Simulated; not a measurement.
# Molecular dynamics of Li5Mg2P2C2O14

Input file:

```yaml
crystal:
  lattice:
    - [5.16885, 0.0, 0.0]
    - [0.0, 6.553387, 0.0]
    - [-0.319066, 0.0, 8.475384]
  atoms:
    - { symbol: Li, position: [0.64925444, 0.27150252, 0.1683122] }
    - { symbol: Li, position: [0.6153209, 0.46874484, 0.51418997] }
    - { symbol: Li, position: [0.47658629, 1.03688259, 0.49151852] }
    - { symbol: Li, position: [0.43406852, 0.58373543, 0.81585138] }
    - { symbol: Li, position: [0.11220825, 1.03670763, 0.95026467] }
    - { symbol: Mg, position: [0.96006445, 0.85113531, 0.26999793] }
    - { symbol: Mg, position: [0.06367821, 0.26942129, 0.72085923] }
    - { symbol: P, position: [0.1031954, 0.30190226, 0.33551294] }
    - { symbol: P, position: [0.9617966, 0.76686573, 0.65379382] }
    - { symbol: C, position: [0.46800561, 0.83458585, 0.15512211] }
    - { symbol: C, position: [0.52610767, 0.21242047, 0.8580302] }
    - { symbol: O, position: [0.70744359, 0.80544042, 0.09349053] }
    - { symbol: O, position: [0.23976986, 0.8010129, 0.0870077] }
    - { symbol: O, position: [1.04067832, 0.14462155, 0.21313573] }
    - { symbol: O, position: [0.93053403, 0.49055335, 0.27838981] }
    - { symbol: O, position: [0.50463666, 0.91654053, 0.30033649] }
    - { symbol: O, position: [0.39138765, 0.30981826, 0.36355625] }
    - { symbol: O, position: [0.95575732, 0.24483136, 0.48821283] }
    - { symbol: O, position: [0.03917695, 0.84321431, 0.49371837] }
    - { symbol: O, position: [0.65677544, 0.71301366, 0.63859921] }
    - { symbol: O, position: [0.54395064, 0.2407431, 0.71137762] }
    - { symbol: O, position: [-0.03031895, 0.96216705, 0.75353195] }
    - { symbol: O, position: [0.11974435, 0.57480066, 0.69775773] }
    - { symbol: O, position: [0.74211554, 0.18252821, 0.94218174] }
    - { symbol: O, position: [0.32481549, 0.25060416, 0.92078164] }
basis:
  ecutwfc: 420.0
kpoints:
  mp_grid: { grid: [2, 2, 1] }
hamiltonian:
  xc: pbesol
scf:
  occupations: { method: fermi_dirac, width: 0.05 }
  lower_state_search: "off"
md:
  timestep: 1
  n_steps: 400
  ensemble: nvt_nose_hoover
  temperature: 1440.0
  initial_velocities: maxwell_boltzmann
  seed: 732696
  nose_hoover: { tau: 200.0, chain_length: 3 }
```

Command:

```bash
$ dft run input.yaml --threads 1 --pin off --max-ram 3072MiB --backend cpu --events-out ev --progress --plain --runs-dir out
```

It goes on from the last frame of an earlier run, with new velocities.

Output, in part (step lines):

```
md step     0: t =     0.00 fs  T =  1440.0 K  F+E_penalty+E_count = -14678.73775736 eV  E_kin = 4.467226 eV  conserved = -14674.27053180 eV  (17 SCF iters)
md step     1: t =     1.00 fs  T =  1418.6 K  F+E_penalty+E_count = -14678.67098991 eV  E_kin = 4.400964 eV  conserved = -14674.27002611 eV  (14 SCF iters)
md step     2: t =     2.00 fs  T =  1417.2 K  F+E_penalty+E_count = -14678.66782048 eV  E_kin = 4.396528 eV  conserved = -14674.27129644 eV  (14 SCF iters)
md step     3: t =     3.00 fs  T =  1429.7 K  F+E_penalty+E_count = -14678.70894723 eV  E_kin = 4.435328 eV  conserved = -14674.27362957 eV  (14 SCF iters)
md step     4: t =     4.00 fs  T =  1444.9 K  F+E_penalty+E_count = -14678.75837916 eV  E_kin = 4.482457 eV  conserved = -14674.27594095 eV  (14 SCF iters)
md step     5: t =     5.00 fs  T =  1451.3 K  F+E_penalty+E_count = -14678.77970392 eV  E_kin = 4.502287 eV  conserved = -14674.27744306 eV  (8 SCF iters)
md step     6: t =     6.00 fs  T =  1441.2 K  F+E_penalty+E_count = -14678.74865183 eV  E_kin = 4.470893 eV  conserved = -14674.27779121 eV  (9 SCF iters)
md step     7: t =     7.00 fs  T =  1412.6 K  F+E_penalty+E_count = -14678.65918175 eV  E_kin = 4.382266 eV  conserved = -14674.27695418 eV  (8 SCF iters)
[... lines left out ...]
md step   400: t =   400.00 fs  T =  1445.1 K  F+E_penalty+E_count = -14676.99990374 eV  E_kin = 4.483078 eV  conserved = -14674.27212736 eV  (16 SCF iters)
```

The steps, from the saved trajectory:

| time (fs) | T (K) | potential energy less start (eV) | conserved less start (meV/atom) |
| --- | --- | --- | --- |
| 0.0 | 1440 | 0.000 | 0.00 |
| 13.0 | 1224 | 0.669 | -0.05 |
| 26.0 | 1300 | 0.437 | -0.07 |
| 39.0 | 1669 | -0.703 | -0.16 |
| 52.0 | 1625 | -0.563 | -0.10 |
| 65.0 | 1556 | -0.352 | -0.10 |
| 78.0 | 1221 | 0.681 | -0.13 |
| 91.0 | 1275 | 0.511 | -0.16 |
| 104.0 | 1443 | -0.004 | -0.13 |
| 117.0 | 1395 | 0.149 | -0.10 |
| 130.0 | 1075 | 1.147 | -0.14 |
| 143.0 | 1423 | 0.077 | -0.24 |
| 156.0 | 1355 | 0.309 | -0.18 |
| 169.0 | 1509 | -0.147 | -0.16 |
| 182.0 | 1236 | 0.724 | -0.14 |
| 195.0 | 1136 | 1.057 | -0.18 |
| 208.0 | 1015 | 1.468 | -0.09 |
| 221.0 | 1290 | 0.656 | -0.17 |
| 234.0 | 1707 | -0.567 | -0.24 |
| 247.0 | 1482 | 0.206 | -0.13 |
| 260.0 | 1242 | 1.021 | -0.10 |
| 273.0 | 1383 | 0.666 | -0.03 |
| 286.0 | 1533 | 0.294 | -0.16 |
| 299.0 | 1602 | 0.195 | -0.10 |
| 312.0 | 1571 | 0.404 | -0.13 |
| 325.0 | 1424 | 0.979 | -0.14 |
| 338.0 | 1322 | 1.420 | -0.06 |
| 351.0 | 1570 | 0.773 | -0.10 |
| 364.0 | 1560 | 0.952 | -0.09 |
| 377.0 | 1788 | 0.402 | -0.08 |
| 390.0 | 1610 | 1.113 | -0.07 |

All steps were run. The conserved energy stayed within 0.38 meV per atom of its start (net change -0.064 meV per atom), so the integration is sound. A run of 0.4 ps of so small a system gives no equilibrium averages. Limits of this set-up: coarse k mesh, odd electron count without spin.

Mean squared displacements from the first frame to the last, about the centre of mass: Li 2.00 Å², Mg 0.40 Å², P 0.14 Å², C 0.33 Å², O 0.49 Å².

Last frame:

```xyz
25
Lattice="5.1688 0.0000 0.0000 0.0000 6.5534 0.0000 -0.3191 0.0000 8.4754" Properties=species:S:1:pos:R:3
Li 2.505 2.194 1.684
Li 1.845 3.434 4.517
Li 2.488 6.582 4.569
Li 3.748 5.054 7.534
Li 1.159 5.576 7.762
Mg 4.965 4.826 2.129
Mg -0.256 1.980 5.955
P 0.099 1.791 2.924
P 4.969 5.326 5.510
C 2.571 4.964 1.525
C 2.436 1.899 7.010
O 3.649 4.965 0.809
O 1.419 5.019 0.987
O 4.893 0.804 1.799
O 4.616 3.037 2.278
O 2.793 4.722 2.807
O 1.585 1.899 3.303
O 4.680 1.354 4.219
O 0.081 5.594 3.961
O 3.334 5.582 5.835
O 1.895 2.001 5.708
O 0.458 6.466 6.353
O 0.315 4.011 5.955
O 3.696 2.181 7.212
O 1.523 1.731 7.872
```

Time of the run: 11 min on 1 thread of AMD EPYC 9R45 96-Core Processor (Zen 5) (shared host), peak memory 0.78 GiB.
